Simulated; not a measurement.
# MgAu: single points about a listed cell

How do energy, forces, pressure and gap of MgAu change under random distortions, further strains and shifts, swapped elements, distortions that keep the symmetry? Each case is one self-consistent run.

Computed with an electronic-structure code (DFT PBE, scalar-relativistic, plane waves, PAW, unless a step's input says otherwise).

1 further run of the same task is left out (set aside as unsound or not needed).

## Step 1: The structure to begin with

It takes space group Pm-3m (No. 221, cubic). The conventional cell has a = 3.259 Å, b = 3.259 Å, c = 3.259 Å, α = 90.00°, β = 90.00°, γ = 90.00°. Around Mg (site symmetry m-3m) lie 8 Au at 2.82 Å. Au (site symmetry m-3m) has 8 Mg at 2.82 Å as nearest neighbours.

As a file:

```
CELL_PARAMETERS angstrom
3.25900 0.00000 0.00000
0.00000 3.25900 0.00000
0.00000 0.00000 3.25900
ATOMIC_POSITIONS crystal
Mg 0.50000 0.50000 0.50000
Au 0.00000 0.00000 0.00000
```

The structure comes from the Crystallography Open Database.

## Step 2: A random distortion, cell strained

The change: strain xx, yy, zz, yz, xz, xy = +4.2, +4.8, +4.4, -3.0, +0.3, -1.5 %; atoms moved by 0.06 Å root mean square, at most 0.06 Å.

input.yaml

```yaml
crystal:
  lattice:
    - [3.39460699, -0.04930867, 0.01055916]
    - [-0.04930867, 3.41399804, -0.09777]
    - [0.01055916, -0.09777, 3.40223305]
  atoms:
    - { symbol: Mg, position: [0.4870880638, 0.5114329549, 0.5064467628] }
    - { symbol: Au, position: [0.0129119362, -0.0114329549, -0.0064467628] }
basis:
  ecutwfc: 420
kpoints:
  mp_grid: { grid: [12, 12, 12] }
hamiltonian:
  xc: pbe
scf:
  occupations: { method: gaussian, width: 0.1 }
output:
  forces: true
  stress: true
  eigenvalues: true
```

Command:

```bash
$ dft run input.yaml --threads 1 --pin off --max-ram 1331MiB --backend cpu --events-out ev --progress --plain --runs-dir out
```

What it wrote, cut to the lines that bear on the results:

```text
Warning: RAYON_NUM_THREADS=1 ignored (pool sized by the plan → 1); use --threads N
[...]
Pseudopotentials: kind: paw
Pseudopotential: Mg, paw, valence charge 10, recommended cutoff 420 eV (normal), Mg.paw
Pseudopotential: Au, paw, valence charge 19, recommended cutoff 420 eV (normal), Au.paw
Functional definition: PBE
[...]
Crystal: 2 atoms, lattice volume = 39.388 Å³
Basis set: ecut = 420 eV, 773 PW (Γ), exchange–correlation on 48×48×48 points (8 copies of the dense FFT grid, shifted against one another)
Bands: 19, of which v1, the nominal top of the filled ones, is band 15 counted from 1 (14 counted from 0)
Symmetry: 1 space group operations
Space group: P1 (ITA 1), of the structure as read, at distance tolerance 3.4e-5 Å
k-points: 868 of 1728 (time reversal used)
[...]
SCF iter   1: F=—  HF=-15074.256458 eV  |F-HF|=—  |Δ(HF+E_count)|=         —  Δρ=9.09e-4  dr2=3.44e-4  ethr=1.77e-3  ⟨swp⟩=5.0  Hψ=69870  notcnv=0
[...]
SCF iter   6: F=-15074.257445 eV  HF=-15074.257445 eV  |F-HF|=3.54e-9  |Δ(HF+E_count)|=   1.17e-8  Δρ=5.73e-6  dr2=1.28e-8  ethr=3.45e-10  ⟨swp⟩=5.7  Hψ=64934  notcnv=0
[...]
SCF converged after 6 iterations
Free energy (F): -15074.257445 eV
[...]
E sigma→0 (E₀):  -15074.255880 eV
Entropy (-TS):   -0.003130 eV (-1.565 meV/atom)
Fermi energy:    12.127254 eV
[...]
--- Forces (eV/Å), atoms counted from 1 ---
  atom   1  Mg     0.14467877    -0.14484744    -0.12590979
  atom   2  Au    -0.14469780     0.14486242     0.12591370
[...]
--- Stress (GPa, compression-positive) ---
       -4.872529       0.655785      -0.215696
        0.655785      -5.281661       2.131187
       -0.215696       2.131187      -5.178223
  P = ⅓ Tr σ = -5.1108 GPa (-51.108 kbar)
--- Band table (eV; the first three rows and the last of 868) ---
  k-point 0: bands = ["-93.5842", "-63.8439", "-45.0167", "-44.9978", "-44.9826", "-30.5966", "-30.5938", "-30.5915", "3.9123", "7.0056", "7.0200", "8.3243", "8.3681", "8.4610", "17.0583", "17.2740", "17.3889", "20.5314", "20.5645"]
[...]
```

Run time: 78 s. Hardware: 1 thread of an Arm CPU, shared host; peak memory 0.85 GiB.

## Step 3: A change within the space group

The change: strain xx, yy, zz, yz, xz, xy = -1.3, -1.3, -1.3, +0.0, +0.0, +0.0 %.

input.yaml

```yaml
crystal:
  lattice:
    - [3.2156553, 0.0, 0.0]
    - [0.0, 3.2156553, 0.0]
    - [0.0, 0.0, 3.2156553]
  atoms:
    - { symbol: Mg, position: [0.5, 0.5, 0.5] }
    - { symbol: Au, position: [0.0, 0.0, 0.0] }
basis:
  ecutwfc: 420
kpoints:
  mp_grid: { grid: [14, 14, 14] }
hamiltonian:
  xc: pbe
scf:
  occupations: { method: gaussian, width: 0.1 }
output:
  forces: true
  stress: true
  eigenvalues: true
```

Command:

```bash
$ dft run input.yaml --threads 1 --pin off --max-ram 1331MiB --backend cpu --events-out ev --progress --plain --runs-dir out
```

What it wrote, cut to the lines that bear on the results:

```text
Warning: RAYON_NUM_THREADS=1 ignored (pool sized by the plan → 1); use --threads N
[...]
[... 4 set-up lines as earlier in the session ...]
[...]
Crystal: 2 atoms, lattice volume = 33.251 Å³
Basis set: ecut = 420 eV, 619 PW (Γ), exchange–correlation on 48×48×48 points (8 copies of the dense FFT grid, shifted against one another)
Bands: 19, of which v1, the nominal top of the filled ones, is band 15 counted from 1 (14 counted from 0)
Symmetry: 48 space group operations
Space group: Pm-3m (ITA 221), of the structure as read, at distance tolerance 3.2e-5 Å
k-points: 120 of 2744
[...]
SCF iter   1: F=—  HF=-15074.283419 eV  |F-HF|=—  |Δ(HF+E_count)|=         —  Δρ=1.25e-3  dr2=6.48e-4  ethr=1.77e-3  ⟨swp⟩=4.9  Hψ=9569  notcnv=0
[...]
SCF iter   6: F=-15074.284398 eV  HF=-15074.284398 eV  |F-HF|=2.25e-9  |Δ(HF+E_count)|=   8.84e-9  Δρ=2.72e-6  dr2=3.55e-9  ethr=3.45e-10  ⟨swp⟩=5.6  Hψ=8600  notcnv=0
[...]
SCF converged after 6 iterations
Free energy (F): -15074.284398 eV
[...]
E sigma→0 (E₀):  -15074.282717 eV
Entropy (-TS):   -0.003363 eV (-1.681 meV/atom)
Fermi energy:    15.165512 eV
[...]
--- Forces (eV/Å), atoms counted from 1 ---
  atom   1  Mg     0.00000000    -0.00000000     0.00000000
  atom   2  Au    -0.00000000     0.00000000     0.00000000
[...]
--- Stress (GPa, compression-positive) ---
        8.300698      -0.000000       0.000000
        0.000000       8.300698       0.000000
        0.000000       0.000000       8.300698
  P = ⅓ Tr σ = 8.3007 GPa (83.007 kbar)
--- Band table (eV; the first three rows and the last of 120) ---
  k-point 0: bands = ["-91.1021", "-60.5769", "-42.5152", "-42.5152", "-42.5152", "-27.3242", "-27.3242", "-27.3242", "5.6985", "9.0875", "9.0875", "10.9988", "10.9988", "10.9988", "20.6789", "20.6789", "20.6789", "24.2196", "24.2196"]
[...]
```

Wall time 5.7 s (1 thread of an Arm CPU, shared host); peak memory 0.36 GiB.

## Step 4: Substitution of an element, cell strained: Mg → Zn, first probe

The change: Zn takes all sites of Mg, and lengths are scaled by 0.959 as a first guess of the size; strain xx, yy, zz, yz, xz, xy = -1.9, -1.9, -1.9, +0.0, +0.0, +0.0 %.

input.yaml

```yaml
crystal:
  lattice:
    - [3.0660336923, 0.0, 0.0]
    - [0.0, 3.0660336923, 0.0]
    - [0.0, 0.0, 3.0660336923]
  atoms:
    - { symbol: Zn, position: [0.5, 0.5, 0.5] }
    - { symbol: Au, position: [0.0, 0.0, 0.0] }
basis:
  ecutwfc: 420
kpoints:
  mp_grid: { grid: [6, 6, 6] }
hamiltonian:
  xc: pbe
scf:
  occupations: { method: gaussian, width: 0.1 }
output:
  forces: true
  stress: true
  eigenvalues: true
```

Command:

```bash
$ dft run input.yaml --threads 1 --pin off --max-ram 1331MiB --backend cpu --events-out ev --progress --plain --runs-dir out
```

What it wrote, cut to the lines that bear on the results:

```text
Warning: RAYON_NUM_THREADS=1 ignored (pool sized by the plan → 1); use --threads N
[...]
[... 1 set-up line as earlier in the session ...]
Pseudopotential: Zn, paw, valence charge 12, recommended cutoff 420 eV (normal), Zn.paw
[... 2 set-up lines as earlier in the session ...]
[...]
Crystal: 2 atoms, lattice volume = 28.822 Å³
Basis set: ecut = 420 eV, 587 PW (Γ), exchange–correlation on 48×48×48 points (8 copies of the dense FFT grid, shifted against one another)
Bands: 20, of which v1, the nominal top of the filled ones, is band 16 counted from 1 (15 counted from 0)
[... 1 set-up line as earlier in the session ...]
Space group: Pm-3m (ITA 221), of the structure as read, at distance tolerance 3.1e-5 Å
k-points: 20 of 216
[...]
SCF iter   1: F=—  HF=-16468.559647 eV  |F-HF|=—  |Δ(HF+E_count)|=         —  Δρ=1.64e-3  dr2=2.45e-4  ethr=1.77e-3  ⟨swp⟩=5.0  Hψ=1671  notcnv=0
[...]
SCF iter   6: F=-16468.560839 eV  HF=-16468.560839 eV  |F-HF|=1.92e-9  |Δ(HF+E_count)|=   1.90e-8  Δρ=6.68e-6  dr2=2.56e-9  ethr=1.60e-10  ⟨swp⟩=3.9  Hψ=1573  notcnv=0
[...]
SCF converged after 6 iterations
Free energy (F): -16468.560839 eV
[...]
E sigma→0 (E₀):  -16468.557842 eV
Entropy (-TS):   -0.005993 eV (-2.996 meV/atom)
Fermi energy:    19.039443 eV
[...]
--- Forces (eV/Å), atoms counted from 1 ---
  atom   1  Zn     0.00000000    -0.00000000     0.00000000
  atom   2  Au    -0.00000000    -0.00000000    -0.00000000
[...]
--- Stress (GPa, compression-positive) ---
       18.214122      -0.000000       0.000000
       -0.000000      18.214122       0.000000
        0.000000       0.000000      18.214122
  P = ⅓ Tr σ = 18.2141 GPa (182.141 kbar)
--- Band table (eV; the first three rows and the last of 20) ---
  k-point 0: bands = ["-87.5905", "-39.0106", "-39.0106", "-39.0106", "7.4939", "10.3194", "10.3194", "11.2257", "11.2257", "11.2257", "13.1395", "13.1395", "14.9885", "14.9885", "14.9885", "23.9749", "23.9749", "23.9749", "28.7717", "31.5188"]
[...]
```

Wall time 1.8 s (1 thread of an Arm CPU, shared host); peak memory 0.3 GiB.

## Step 5: Substitution of an element, cell strained: Mg → Zn

Changes to input.yaml since step 4:

```diff
@@ -11,3 +11,3 @@
 kpoints:
-  mp_grid: { grid: [6, 6, 6] }
+  mp_grid: { grid: [14, 14, 14] }
 hamiltonian:
```

Command:

```bash
$ dft run input.yaml --threads 1 --pin off --max-ram 1331MiB --backend cpu --events-out ev --progress --plain --runs-dir out
```

What it wrote, cut to the lines that bear on the results:

```text
Warning: RAYON_NUM_THREADS=1 ignored (pool sized by the plan → 1); use --threads N
[...]
[... 4 set-up lines as earlier in the session ...]
[...]
Crystal: 2 atoms, lattice volume = 28.822 Å³
Basis set: ecut = 420 eV, 587 PW (Γ), exchange–correlation on 48×48×48 points (8 copies of the dense FFT grid, shifted against one another)
Bands: 20, of which v1, the nominal top of the filled ones, is band 16 counted from 1 (15 counted from 0)
[... 2 set-up lines as earlier in the session ...]
k-points: 120 of 2744
[...]
SCF iter   1: F=—  HF=-16468.599574 eV  |F-HF|=—  |Δ(HF+E_count)|=         —  Δρ=2.05e-3  dr2=1.13e-3  ethr=1.77e-3  ⟨swp⟩=5.0  Hψ=10042  notcnv=0
[...]
SCF iter   6: F=-16468.600536 eV  HF=-16468.600536 eV  |F-HF|=3.12e-9  |Δ(HF+E_count)|=   6.96e-8  Δρ=5.51e-6  dr2=8.06e-9  ethr=3.23e-10  ⟨swp⟩=5.7  Hψ=10540  notcnv=0
[...]
SCF converged after 6 iterations
Free energy (F): -16468.600536 eV
[...]
E sigma→0 (E₀):  -16468.598782 eV
Entropy (-TS):   -0.003508 eV (-1.754 meV/atom)
Fermi energy:    18.918783 eV
[...]
--- Forces (eV/Å), atoms counted from 1 ---
  atom   1  Zn     0.00000000     0.00000000     0.00000000
  atom   2  Au     0.00000000     0.00000000    -0.00000000
[...]
--- Stress (GPa, compression-positive) ---
       18.494328       0.000000       0.000000
        0.000000      18.494328       0.000000
        0.000000       0.000000      18.494328
  P = ⅓ Tr σ = 18.4943 GPa (184.943 kbar)
--- Band table (eV; the first three rows and the last of 120) ---
  k-point 0: bands = ["-87.5574", "-38.9806", "-38.9806", "-38.9806", "7.4947", "10.3225", "10.3225", "11.2268", "11.2268", "11.2268", "13.1522", "13.1522", "15.0086", "15.0086", "15.0086", "23.9756", "23.9756", "23.9756", "28.7742", "31.5215"]
[...]
```

Run time: 6.3 s. Hardware: 1 thread of an Arm CPU, shared host; peak memory 0.37 GiB.

[end of part 1 of 2]
